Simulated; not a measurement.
# CaSnF4: a trial structure relaxed, part 2 of 3

The task: take a trial cell of CaSnF4 to zero force and stress.

DFT PBE, scalar-relativistic, plane waves, PAW. The steps go on from the part before.

### Step 3. A loose first relaxation

Contents of input.yaml:

```yaml
crystal:
  lattice:
    - [0.0, 3.56979296, 3.56979296]
    - [3.56979296, 0.0, 3.56979296]
    - [3.56979296, 3.56979296, 0.0]
  atoms:
    - { symbol: Ca, position: [0.0, 0.0, 0.0] }
    - { symbol: Sn, position: [0.25, 0.25, 0.25] }
    - { symbol: F, position: [0.62388171, 0.62388171, 0.62388171] }
    - { symbol: F, position: [0.12835488, 0.62388171, 0.62388171] }
    - { symbol: F, position: [0.62388171, 0.12835488, 0.62388171] }
    - { symbol: F, position: [0.62388171, 0.62388171, 0.12835488] }
basis:
  ecutwfc: 420
kpoints:
  mp_grid: { grid: [4, 4, 4] }
hamiltonian:
  xc: pbe
scf:
  occupations: { method: gaussian, width: 0.1 }
  lower_state_search: "off"
output:
  forces: true
  stress: true
  eigenvalues: true
relax:
  adjacent_minimum: "off"
  f_tol: 0.04
  max_steps: 70
  cell: { stress_tol: 0.4 }
```

On the command line:

```sh
> dft run input.yaml --threads 1 --pin off --max-ram 2048MiB --backend cpu --events-out ev --progress --plain --runs-dir out
```

The program printed:

```text
Warning: RAYON_NUM_THREADS=1 ignored (pool sized by the plan → 1); use --threads N
Engine: dft, aarch64-unknown-linux-gnu
Pseudopotentials: kind: paw
Pseudopotential: Ca, paw, valence charge 10, recommended cutoff 420 eV (normal), Ca.paw
Pseudopotential: Sn, paw, valence charge 14, recommended cutoff 420 eV (normal), Sn.paw
Pseudopotential: F, paw, valence charge 7, recommended cutoff 420 eV (normal), F.paw
Functional definition: PBE
  parameter kappa = 0.804
  parameter beta = 0.06672455060314922
  exchange = pbe_x(kappa = kappa, mu = beta*pi^2/3)
  correlation = pbe_c(beta = beta)
Crystal: 6 atoms, lattice volume = 90.983 Å³
Basis set: ecut = 420 eV, 1807 PW (Γ), exchange–correlation on 72×72×72 points (8 copies of the dense FFT grid, shifted against one another)
Bands: 32, of which v1, the nominal top of the filled ones, is band 26 counted from 1 (25 counted from 0)
Symmetry: 24 space group operations
Space group: F-43m (ITA 216), of the structure as read, at distance tolerance 4.5e-5 Å
k-points: 8 of 64 (time reversal used)
Non-local potential: Ca, projectors of the file, l = 0: 3, l = 1: 2, l = 2: 2
Non-local potential: Sn, projectors of the file, l = 0: 2, l = 1: 2, l = 2: 2, l = 3: 2
Non-local potential: F, projectors of the file, l = 0: 2, l = 1: 2, l = 2: 1
PAW form: soft (Blöchl's): semilocal exchange-correlation on the pseudo side does not see the compensation charge
PAW one-centre angular grid: Ca, 110 points (default); XC on 64 Gauss nodes
PAW one-centre angular grid: Sn, 590 points (default); XC on 64 Gauss nodes
PAW one-centre angular grid: F, 110 points (default); XC on 64 Gauss nodes
Initial density: superposition of atomic densities (neutral atoms: chi_scale 0, normalization atom), corrected by the library's trained network
Initial wavefunctions: pseudopotential atomic-orbital guess
Functional: x = pbe(κ = 0.804, μ = 0.2195149727645171), c = pbe(β = 0.06672455060314922)
SCF iter   1: F=—  HF=-11072.801054 eV  |F-HF|=—  |Δ(HF+E_count)|=         —  Δρ=3.97e-3  dr2=9.59e-3  ethr=1.77e-3  ⟨swp⟩=8.0  Hψ=1261  notcnv=0
preconditioner: auto → none  [insulator: Δε(μ)=0.895 eV  Ē_g=14.656 eV  σ=0.100 eV  W_gap=1.00  n_scr=14 (ndim 8)  ℏωp=27.5 eV  f_vac=0.000  D(μ)=0.00/eV (n_scr^D=0)  ε∞_Penn≈4.5]
SCF iter   2: F=—  HF=-11072.802659 eV  |F-HF|=—  |Δ(HF+E_count)|=   1.60e-3  Δρ=2.02e-3  dr2=9.35e-4  ethr=1.84e-5  ⟨swp⟩=2.4  Hψ=481  notcnv=0
SCF iter   3: F=—  HF=-11072.803130 eV  |F-HF|=—  |Δ(HF+E_count)|=   4.71e-4  Δρ=6.98e-4  dr2=1.23e-4  ethr=1.80e-6  ⟨swp⟩=2.9  Hψ=494  notcnv=0
SCF iter   4: F=—  HF=-11072.803237 eV  |F-HF|=—  |Δ(HF+E_count)|=   1.07e-4  Δρ=6.93e-5  dr2=2.48e-6  ethr=2.36e-7  ⟨swp⟩=3.0  Hψ=504  notcnv=0
SCF iter   5: F=—  HF=-11072.803239 eV  |F-HF|=—  |Δ(HF+E_count)|=   2.14e-6  Δρ=1.75e-5  dr2=1.41e-7  ethr=4.77e-9  ⟨swp⟩=2.0  Hψ=419  notcnv=0
SCF iter   6: F=-11072.803239 eV  HF=-11072.803239 eV  |F-HF|=2.69e-10  |Δ(HF+E_count)|=   2.05e-7  Δρ=3.81e-6  dr2=9.56e-9  ethr=1.92e-10  ⟨swp⟩=8.6  Hψ=1128  notcnv=0
SCF 1 converged in 6 iterations: F = -11072.803239 eV  dr2 = 9.56e-9
relax step   1: F+E_penalty+E_count = -11072.80323916 eV  Δ(F+E_penalty+E_count) = +0.000e0 eV  max|allowed force component| = 1.126e-1 eV/Å  Δτ_max = 0.0000 Å  P = -5.480 GPa  Ω = 90.983 Å³  (6 SCF iters, dr2 threshold 1.00e-7 eV, accepted)
Crystal: 6 atoms, lattice volume = 78.394 Å³
Basis set: ecut = 420 eV, 1471 PW (Γ), exchange–correlation on 72×72×72 points (8 copies of the dense FFT grid, shifted against one another)
Initial density: handed on by an earlier stage of this run
Initial wavefunctions: those handed on with the density
iter 1 solved again at ethr=1.18e-3 eV; its pass at ethr=3.10e-3 eV (dr2=6.16e-1 eV) is discarded
SCF iter   1: F=—  HF=-11073.090442 eV  |F-HF|=—  |Δ(HF+E_count)|=         —  Δρ=2.27e-2  dr2=6.19e-1  ethr=1.18e-3  ⟨swp⟩=1.0  Hψ=1500  notcnv=0
preconditioner: auto → none  [insulator: Δε(μ)=0.504 eV  Ē_g=14.905 eV  σ=0.100 eV  W_gap=1.00  n_scr=14 (ndim 8)  ℏωp=29.7 eV  f_vac=0.000  D(μ)=0.01/eV (n_scr^D=0)  ε∞_Penn≈5.0]
SCF iter   2: F=—  HF=-11072.945026 eV  |F-HF|=—  |Δ(HF+E_count)|=   1.45e-1  Δρ=5.99e-3  dr2=3.47e-2  ethr=1.18e-3  ⟨swp⟩=3.1  Hψ=401  notcnv=0
SCF iter   3: F=—  HF=-11072.936260 eV  |F-HF|=—  |Δ(HF+E_count)|=   8.77e-3  Δρ=2.01e-3  dr2=2.51e-3  ethr=6.67e-5  ⟨swp⟩=2.6  Hψ=474  notcnv=0  defer=7
SCF iter   4: F=—  HF=-11072.936277 eV  |F-HF|=—  |Δ(HF+E_count)|=   1.75e-5  Δρ=4.82e-4  dr2=6.57e-5  ethr=4.82e-6  ⟨swp⟩=2.5  Hψ=377  notcnv=0  defer=7
SCF iter   5: F=—  HF=-11072.936378 eV  |F-HF|=—  |Δ(HF+E_count)|=   1.00e-4  Δρ=1.45e-4  dr2=7.22e-6  ethr=1.26e-7  ⟨swp⟩=2.4  Hψ=408  notcnv=0  defer=7
SCF iter   6: F=-11072.936389 eV  HF=-11072.936389 eV  |F-HF|=6.59e-8  |Δ(HF+E_count)|=   1.14e-5  Δρ=1.65e-5  dr2=1.78e-7  ethr=1.15e-9  ⟨swp⟩=7.8  Hψ=1378  notcnv=0
SCF 2 converged in 6 iterations: F = -11072.936389 eV  dr2 = 1.78e-7
relax step   2: F+E_penalty+E_count = -11072.93638895 eV  Δ(F+E_penalty+E_count) = -1.331e-1 eV  max|allowed force component| = 2.285e-1 eV/Å  Δτ_max = 0.0360 Å  P = +4.316 GPa  Ω = 78.394 Å³  energy of the carried Pulay correction = +4.810e-2 eV  (6 SCF iters, dr2 threshold 6.00e-7 eV, accepted)
Crystal: 6 atoms, lattice volume = 83.405 Å³
Basis set: ecut = 420 eV, 1639 PW (Γ), exchange–correlation on 72×72×72 points (8 copies of the dense FFT grid, shifted against one another)
iter 1 solved again at ethr=2.07e-4 eV; its pass at ethr=3.10e-3 eV (dr2=1.08e-1 eV) is discarded
SCF iter   1: F=—  HF=-11073.017494 eV  |F-HF|=—  |Δ(HF+E_count)|=         —  Δρ=9.63e-3  dr2=1.07e-1  ethr=2.07e-4  ⟨swp⟩=1.0  Hψ=1304  notcnv=0
preconditioner: auto → none  [insulator: Δε(μ)=1.205 eV  Ē_g=15.114 eV  σ=0.100 eV  W_gap=1.00  n_scr=14 (ndim 8)  ℏωp=28.8 eV  f_vac=0.000  D(μ)=0.00/eV (n_scr^D=0)  ε∞_Penn≈4.6]
SCF iter   2: F=—  HF=-11072.987807 eV  |F-HF|=—  |Δ(HF+E_count)|=   2.97e-2  Δρ=3.06e-3  dr2=5.94e-3  ethr=2.05e-4  ⟨swp⟩=2.2  Hψ=414  notcnv=0
SCF iter   3: F=—  HF=-11072.986356 eV  |F-HF|=—  |Δ(HF+E_count)|=   1.45e-3  Δρ=9.41e-4  dr2=2.11e-4  ethr=1.14e-5  ⟨swp⟩=2.4  Hψ=460  notcnv=0
SCF iter   4: F=—  HF=-11072.986450 eV  |F-HF|=—  |Δ(HF+E_count)|=   9.38e-5  Δρ=2.51e-4  dr2=1.60e-5  ethr=4.05e-7  ⟨swp⟩=2.1  Hψ=391  notcnv=0
SCF iter   5: F=—  HF=-11072.986465 eV  |F-HF|=—  |Δ(HF+E_count)|=   1.55e-5  Δρ=5.85e-5  dr2=1.09e-6  ethr=3.08e-8  ⟨swp⟩=2.0  Hψ=397  notcnv=0
SCF iter   6: F=-11072.986467 eV  HF=-11072.986467 eV  |F-HF|=1.32e-9  |Δ(HF+E_count)|=   1.33e-6  Δρ=5.17e-6  dr2=8.74e-9  ethr=1.15e-9  ⟨swp⟩=8.5  Hψ=1109  notcnv=0
SCF 3 converged in 6 iterations: F = -11072.986467 eV  dr2 = 8.74e-9
relax step   3: F+E_penalty+E_count = -11072.98646662 eV  Δ(F+E_penalty+E_count) = -5.008e-2 eV  max|allowed force component| = 4.387e-2 eV/Å  Δτ_max = 0.0258 Å  P = -0.495 GPa  Ω = 83.405 Å³  energy of the carried Pulay correction = +2.812e-2 eV  (6 SCF iters, dr2 threshold 6.00e-7 eV, accepted)
Crystal: 6 atoms, lattice volume = 82.857 Å³
iter 1 solved again at ethr=2.83e-6 eV; its pass at ethr=3.10e-3 eV (dr2=1.47e-3 eV) is discarded
SCF iter   1: F=—  HF=-11072.990619 eV  |F-HF|=—  |Δ(HF+E_count)|=         —  Δρ=1.28e-3  dr2=1.42e-3  ethr=2.83e-6  ⟨swp⟩=2.5  Hψ=1199  notcnv=0
preconditioner: auto → none  [insulator: Δε(μ)=0.942 eV  Ē_g=14.984 eV  σ=0.100 eV  W_gap=1.00  n_scr=14 (ndim 8)  ℏωp=28.8 eV  f_vac=0.000  D(μ)=0.00/eV (n_scr^D=0)  ε∞_Penn≈4.7]
SCF iter   2: F=—  HF=-11072.990236 eV  |F-HF|=—  |Δ(HF+E_count)|=   3.83e-4  Δρ=4.26e-4  dr2=7.71e-5  ethr=2.73e-6  ⟨swp⟩=2.9  Hψ=437  notcnv=0
SCF iter   3: F=—  HF=-11072.990216 eV  |F-HF|=—  |Δ(HF+E_count)|=   2.05e-5  Δρ=1.31e-4  dr2=3.52e-6  ethr=1.48e-7  ⟨swp⟩=2.5  Hψ=398  notcnv=0
iter 4 did not close the SCF: its close was put off for the readings that it lacked (scf_convergence_deferred on its scf_iter line)
SCF iter   4: F=-11072.990218 eV  HF=-11072.990217 eV  |F-HF|=1.51e-7  |Δ(HF+E_count)|=   1.84e-6  Δρ=3.15e-5  dr2=2.26e-7  ethr=6.76e-9  ⟨swp⟩=3.0  Hψ=501  notcnv=0
iter 5 did not close the SCF: its close was put off for the readings that it lacked (scf_convergence_deferred on its scf_iter line)
SCF iter   5: F=-11072.990218 eV  HF=-11072.990218 eV  |F-HF|=1.18e-8  |Δ(HF+E_count)|=   2.06e-7  Δρ=6.84e-6  dr2=1.43e-8  ethr=4.34e-10  ⟨swp⟩=2.0  Hψ=409  notcnv=0
SCF iter   6: F=-11072.990218 eV  HF=-11072.990218 eV  |F-HF|=4.37e-11  |Δ(HF+E_count)|=   1.62e-8  Δρ=5.76e-7  dr2=1.33e-10  ethr=2.74e-11  ⟨swp⟩=1.8  Hψ=721  notcnv=0
SCF 4 converged in 6 iterations: F = -11072.990218 eV  dr2 = 1.33e-10
relax step   4: F+E_penalty+E_count = -11072.99021765 eV  Δ(F+E_penalty+E_count) = -3.751e-3 eV  max|allowed force component| = 4.867e-3 eV/Å  Δτ_max = 0.0042 Å  P = -0.047 GPa  Ω = 82.857 Å³  energy of the carried Pulay correction = +3.025e-2 eV  (6 SCF iters, dr2 threshold 6.00e-7 eV, accepted)
Initial wavefunctions: pseudopotential atomic-orbital guess (no wavefunctions were taken with the density)
iter 1 solved again at ethr=1.19e-6 eV; its pass at ethr=3.10e-3 eV (dr2=6.19e-4 eV) is discarded
SCF iter   1: F=—  HF=-11072.972934 eV  |F-HF|=—  |Δ(HF+E_count)|=         —  Δρ=7.17e-4  dr2=6.03e-5  ethr=1.19e-6  ⟨swp⟩=2.8  Hψ=1825  notcnv=0
preconditioner: auto → none  [insulator: Δε(μ)=0.966 eV  Ē_g=14.998 eV  σ=0.100 eV  W_gap=1.00  n_scr=14 (ndim 8)  ℏωp=28.8 eV  f_vac=0.000  D(μ)=0.00/eV (n_scr^D=0)  ε∞_Penn≈4.7]
SCF iter   2: F=—  HF=-11072.972950 eV  |F-HF|=—  |Δ(HF+E_count)|=   1.65e-5  Δρ=2.96e-4  dr2=9.58e-6  ethr=1.16e-7  ⟨swp⟩=2.0  Hψ=392  notcnv=0
SCF iter   3: F=—  HF=-11072.972966 eV  |F-HF|=—  |Δ(HF+E_count)|=   1.55e-5  Δρ=6.42e-5  dr2=5.30e-7  ethr=1.84e-8  ⟨swp⟩=3.0  Hψ=468  notcnv=0
SCF iter   4: F=—  HF=-11072.972970 eV  |F-HF|=—  |Δ(HF+E_count)|=   3.92e-6  Δρ=6.69e-6  dr2=1.56e-8  ethr=1.02e-9  ⟨swp⟩=2.5  Hψ=448  notcnv=0
iter 5 did not close the SCF: its close was put off for the readings that it lacked (scf_convergence_deferred on its scf_iter line)
SCF iter   5: F=-11072.972970 eV  HF=-11072.972970 eV  |F-HF|=7.31e-10  |Δ(HF+E_count)|=   4.57e-9  Δρ=1.49e-6  dr2=8.45e-10  ethr=3.01e-11  ⟨swp⟩=2.0  Hψ=442  notcnv=0
SCF iter   6: F=-11072.972970 eV  HF=-11072.972970 eV  |F-HF|=3.09e-11  |Δ(HF+E_count)|=   1.00e-9  Δρ=2.55e-7  dr2=1.93e-11  ethr=1.63e-12  ⟨swp⟩=2.0  Hψ=905  notcnv=0
SCF 5 converged in 6 iterations: F = -11072.972970 eV  dr2 = 1.93e-11
relax step   5: F+E_penalty+E_count = -11072.97296993 eV  Δ(F+E_penalty+E_count) = +1.725e-2 eV  max|allowed force component| = 5.070e-3 eV/Å  Δτ_max = 0.0000 Å  P = -0.515 GPa  Ω = 82.857 Å³  stress off target by 5.15e-1 GPa  SCF on the basis re-selected at this cell (its energy is not comparable with the rows above)  (6 SCF iters)
basis re-selected at this cell: Δ(F+E_penalty+E_count) = +1.725e-2 eV, ΔP = -0.468 GPa vs the last step (what re-selecting the basis moved, of the pressure what is left beyond the Pulay correction that the steps carried, after the strain that the cell walked since its last selection, with what the two solves' SCF thresholds leave and, on support functions, any second-order correction that the steps lacked; it is no measure of the basis error at this ecutwfc). This SCF's stress stands 5.15e-1 GPa from its target on what of the cell is left free (relax.cell.stress_tol is 4.00e-1 GPa) and its largest allowed force component is 5.07e-3 eV/Å (relax.f_tol is 4.00e-2 eV/Å): not within both, so this SCF does not close the relaxation
Crystal: 6 atoms, lattice volume = 82.284 Å³
iter 1 solved again at ethr=2.50e-6 eV; its pass at ethr=3.10e-3 eV (dr2=1.30e-3 eV) is discarded
SCF iter   1: F=—  HF=-11072.976533 eV  |F-HF|=—  |Δ(HF+E_count)|=         —  Δρ=9.24e-4  dr2=1.23e-3  ethr=2.50e-6  ⟨swp⟩=2.1  Hψ=1194  notcnv=0
preconditioner: auto → none  [insulator: Δε(μ)=0.951 eV  Ē_g=15.011 eV  σ=0.100 eV  W_gap=1.00  n_scr=14 (ndim 8)  ℏωp=28.9 eV  f_vac=0.000  D(μ)=0.00/eV (n_scr^D=0)  ε∞_Penn≈4.7]
SCF iter   2: F=—  HF=-11072.976219 eV  |F-HF|=—  |Δ(HF+E_count)|=   3.14e-4  Δρ=2.43e-4  dr2=6.41e-5  ethr=2.37e-6  ⟨swp⟩=2.1  Hψ=336  notcnv=0
SCF iter   3: F=—  HF=-11072.976195 eV  |F-HF|=—  |Δ(HF+E_count)|=   2.40e-5  Δρ=7.25e-5  dr2=3.19e-6  ethr=1.23e-7  ⟨swp⟩=2.5  Hψ=393  notcnv=0
iter 4 did not close the SCF: its close was put off for the readings that it lacked (scf_convergence_deferred on its scf_iter line)
SCF iter   4: F=-11072.976196 eV  HF=-11072.976196 eV  |F-HF|=1.60e-7  |Δ(HF+E_count)|=   4.57e-7  Δρ=2.04e-5  dr2=1.42e-7  ethr=6.13e-9  ⟨swp⟩=2.8  Hψ=458  notcnv=0
iter 5 did not close the SCF: its close was put off for the readings that it lacked (scf_convergence_deferred on its scf_iter line)
SCF iter   5: F=-11072.976196 eV  HF=-11072.976196 eV  |F-HF|=1.33e-8  |Δ(HF+E_count)|=   1.82e-7  Δρ=5.81e-6  dr2=1.44e-8  ethr=2.72e-10  ⟨swp⟩=2.0  Hψ=406  notcnv=0
SCF iter   6: F=-11072.976196 eV  HF=-11072.976196 eV  |F-HF|=1.27e-11  |Δ(HF+E_count)|=   1.84e-8  Δρ=5.48e-7  dr2=1.20e-10  ethr=2.76e-11  ⟨swp⟩=1.1  Hψ=718  notcnv=0
SCF 6 converged in 6 iterations: F = -11072.976196 eV  dr2 = 1.20e-10
relax step   6: F+E_penalty+E_count = -11072.97619595 eV  Δ(F+E_penalty+E_count) = -3.226e-3 eV  max|allowed force component| = 6.436e-4 eV/Å  Δτ_max = 0.0005 Å  P = -0.012 GPa  Ω = 82.284 Å³  energy of the carried Pulay correction = +2.269e-3 eV  (6 SCF iters, dr2 threshold 6.00e-7 eV, accepted)
iter 1 solved again at ethr=1.34e-6 eV; its pass at ethr=3.10e-3 eV (dr2=6.96e-4 eV) is discarded
SCF iter   1: F=—  HF=-11072.973497 eV  |F-HF|=—  |Δ(HF+E_count)|=         —  Δρ=9.26e-5  dr2=1.04e-6  ethr=1.34e-6  ⟨swp⟩=2.9  Hψ=1819  notcnv=0
eigensolver tolerance schedule: the retry pair's looser diagonalisation over-reported the residual by 668.67 of it (diagonalisation noise at 0.41 of the residual, at the tolerance the schedule requests for it); recorded, not acted on — ethr = c·dr2/N_el stays at c = 1.0e-1
preconditioner: auto → none  [insulator: Δε(μ)=0.978 eV  Ē_g=15.026 eV  σ=0.100 eV  W_gap=1.00  n_scr=14 (ndim 8)  ℏωp=28.9 eV  f_vac=0.000  D(μ)=0.00/eV (n_scr^D=0)  ε∞_Penn≈4.7]
SCF iter   2: F=—  HF=-11072.973488 eV  |F-HF|=—  |Δ(HF+E_count)|=   8.78e-6  Δρ=3.76e-5  dr2=1.49e-7  ethr=2.00e-9  ⟨swp⟩=3.1  Hψ=510  notcnv=0
SCF iter   3: F=—  HF=-11072.973488 eV  |F-HF|=—  |Δ(HF+E_count)|=   2.49e-7  Δρ=7.75e-6  dr2=6.35e-9  ethr=2.87e-10  ⟨swp⟩=2.1  Hψ=355  notcnv=0
iter 4 did not close the SCF: its close was put off for the readings that it lacked (scf_convergence_deferred on its scf_iter line)
SCF iter   4: F=-11072.973488 eV  HF=-11072.973488 eV  |F-HF|=4.00e-11  |Δ(HF+E_count)|=   1.42e-8  Δρ=6.62e-7  dr2=1.41e-10  ethr=1.22e-11  ⟨swp⟩=2.0  Hψ=392  notcnv=0
iter 5 did not close the SCF: its close was put off for the readings that it lacked (scf_convergence_deferred on its scf_iter line)
SCF iter   5: F=-11072.973488 eV  HF=-11072.973488 eV  |F-HF|=5.46e-12  |Δ(HF+E_count)|=  9.09e-11  Δρ=1.60e-7  dr2=1.44e-11  ethr=1.00e-12  ⟨swp⟩=3.0  Hψ=517  notcnv=0
SCF iter   6: F=-11072.973488 eV  HF=-11072.973488 eV  |F-HF|=0.00e0  |Δ(HF+E_count)|=  1.82e-12  Δρ=4.47e-8  dr2=1.14e-12  ethr=1.00e-12  ⟨swp⟩=1.1  Hψ=546  notcnv=0
SCF 7 converged in 6 iterations: F = -11072.973488 eV  dr2 = 1.14e-12
relax step   7: F+E_penalty+E_count = -11072.97348835 eV  Δ(F+E_penalty+E_count) = +2.708e-3 eV  max|allowed force component| = 6.540e-4 eV/Å  Δτ_max = 0.0000 Å  P = -0.050 GPa  Ω = 82.284 Å³  stress off target by 5.01e-2 GPa  SCF on the basis re-selected at this cell (its energy is not comparable with the rows above)  (6 SCF iters)
basis re-selected at this cell: Δ(F+E_penalty+E_count) = +2.708e-3 eV, ΔP = -0.038 GPa vs the last step (what re-selecting the basis moved, of the pressure what is left beyond the Pulay correction that the steps carried, after the strain that the cell walked since its last selection, with what the two solves' SCF thresholds leave and, on support functions, any second-order correction that the steps lacked; it is no measure of the basis error at this ecutwfc). This SCF's stress stands 5.01e-2 GPa from its target on what of the cell is left free (relax.cell.stress_tol is 4.00e-1 GPa) and its largest allowed force component is 6.54e-4 eV/Å (relax.f_tol is 4.00e-2 eV/Å): within both
SCF converged after 6 iterations
Free energy (F): -11072.973488 eV
Harris-Foulkes:  -11072.973488 eV  (|F-HF|=0.00e0)
Internal energy: -11072.973488 eV  (E = F + TS)
E sigma→0 (E₀):  -11072.973488 eV
Fermi energy:    7.706925 eV
--- Per-component energies (eV) ---
  E_band       = -295.816154
  E_kinetic    = 1281.924907
  E_local      = -3322.787022  (includes V_loc(G=0)·N_el)
  E_nonlocal   = 323.720212
  E_hartree    = 1385.073913
  E_xc         = -839.261833
  E_vxc        = -675.998470  (∫ρ·V_xc dr)
  E_paw        = -5789.319223  (= ΣΔE_a)
  E_vpaw       = -672.831712  (= ΣTr[D̂ρ^β])
  E_aug_tail   = 0.008070  (compensation charges beyond the density's cutoff)
  E_ewald      = -4112.332513
  E_smearing   = -0.000000  (= −TS)
  E_closure    = 0.000000  (closes the sum)
  Σ components = -11072.973488   (vs F -11072.973488, Δ=0.00e0)
--- Forces (eV/Å), atoms counted from 1 ---
  atom   1  Ca     0.00000000    -0.00000000    -0.00000000
  atom   2  Sn    -0.00000000     0.00000000     0.00000000
  atom   3  F      0.00065405     0.00065405     0.00065405
  atom   4  F      0.00065405    -0.00065405    -0.00065405
  atom   5  F     -0.00065405     0.00065405    -0.00065405
  atom   6  F     -0.00065405    -0.00065405     0.00065405
  max |Σ_I F_I| component: 3.01e-17 eV/Å
--- Stress (GPa, compression-positive) ---
       -0.050138      -0.000000      -0.000000
       -0.000000      -0.050138       0.000000
       -0.000000       0.000000      -0.050138
  P = ⅓ Tr σ = -0.0501 GPa (-0.501 kbar)
--- Band table (eV; the first three rows and the last of 8) ---
  k-point 0: bands = ["-34.0760", "-15.3057", "-15.3057", "-15.3057", "-15.0631", "-15.0631", "-14.8453", "-14.8453", "-14.8453", "-14.3203", "-13.0469", "-13.0469", "-13.0469", "0.6744", "3.0364", "3.0364", "3.0364", "3.1635", "3.8239", "3.8239", "6.0966", "6.0966", "6.0966", "7.2225", "7.2225", "7.2225", "8.7061", "8.7061", "8.7061", "12.0521", "12.0521", "13.5205"]
  k-point 1: bands = ["-34.0755", "-15.2911", "-15.2911", "-15.2861", "-15.0682", "-15.0682", "-14.9453", "-14.8585", "-14.8585", "-14.1202", "-13.1871", "-13.0474", "-13.0474", "0.2712", "3.1613", "3.1613", "3.3452", "3.9723", "3.9723", "4.0617", "5.7014", "5.7014", "6.1044", "6.7111", "7.1818", "7.1818", "8.2003", "9.0015", "9.0015", "11.8752", "11.8752", "12.8694"]
  k-point 2: bands = ["-34.0751", "-15.2777", "-15.2777", "-15.1879", "-15.1106", "-15.0704", "-15.0704", "-14.8733", "-14.8733", "-13.8608", "-13.3999", "-13.0484", "-13.0484", "0.0359", "3.2602", "3.2602", "3.6047", "4.4222", "4.4222", "5.0101", "5.0101", "5.0578", "5.7557", "6.1118", "7.1585", "7.1585", "8.4592", "9.3342", "9.3342", "11.6979", "11.6979", "11.8065"]
  k-point 7: bands = ["-34.0748", "-15.2934", "-15.2388", "-15.1279", "-15.0966", "-15.0944", "-15.0286", "-14.9685", "-14.9232", "-13.6436", "-13.5845", "-13.0774", "-13.0396", "-0.0575", "2.9604", "3.6034", "3.9852", "4.6039", "4.7290", "4.8622", "4.9178", "5.4754", "5.5111", "5.6369", "6.9325", "6.9479", "8.5863", "9.5372", "9.8057", "11.3761", "11.8567", "11.9772"]
--- Relaxed structure (5 steps of the walk, 5 accepted, 2 SCFs on fresh bases) ---
  F+E_penalty+E_count = -11072.97348835 eV   max|allowed force component| = 6.540e-4 eV/Å   (the final SCF, on the basis selected at the relaxed cell)
  cell:  # Å, volume = 82.2837 Å³
    - [3.161267615748342e-33, 3.4521887338904, 3.4521887338904]
    - [3.4521887338904, -1.2791435986088826e-33, 3.4521887338904]
    - [3.4521887338904, 3.4521887338904, -1.839634578219625e-33]
  atoms:
    - { symbol: Ca, position: [4.682283728993714e-20, -3.0751214760689146e-19, -1.2654820889169845e-21] }
    - { symbol: Sn, position: [0.25, 0.25, 0.25] }
    - { symbol: F, position: [0.6250824574440946, 0.6250824574440946, 0.6250824574440946] }
    - { symbol: F, position: [0.12475262766771589, 0.6250824574440946, 0.6250824574440946] }
    - { symbol: F, position: [0.6250824574440946, 0.12475262766771589, 0.6250824574440946] }
    - { symbol: F, position: [0.6250824574440946, 0.6250824574440946, 0.12475262766771589] }
```

Wall time 19 s (1 thread of Arm Neoverse V1, shared host); peak memory 0.33 GiB.

Relaxation path:

```csv
step,E - E(step 1) (eV/cell),largest force component (eV/Å),pressure (GPa),volume (Å³)
1,0.0000,0.1126,-5.48,90.98
2,-0.1331,0.2285,4.32,78.39
3,-0.1832,0.0439,-0.50,83.40
4,-0.1870,0.0049,-0.05,82.86
5,-0.1697,0.0051,-0.51,82.86
6,-0.1730,0.0006,-0.01,82.28
7,-0.1702,0.0007,-0.05,82.28
```

Step 1 is the start. Steps 5, 7 each repeat the geometry before them on a plane-wave basis chosen anew, so the energy can jump there without any move.

Lengths and angles in the start's conventional setting:

|  | before | after | change |
| --- | --- | --- | --- |
| a (Å) | 7.140 | 6.904 | -3.3 % |
| b (Å) | 7.140 | 6.904 | -3.3 % |
| c (Å) | 7.140 | 6.904 | -3.3 % |
| volume (Å³/atom) | 15.16 | 13.71 | -9.6 % |
| shortest distance (Å) | 2.502 | 2.439 | -2.5 % |
| space group (0.01 Å) | F-43m | F-43m | same |

Forces and stress were held to the start's 24 operations: a distortion of lower symmetry was not tested.

[end of part 2 of 3]
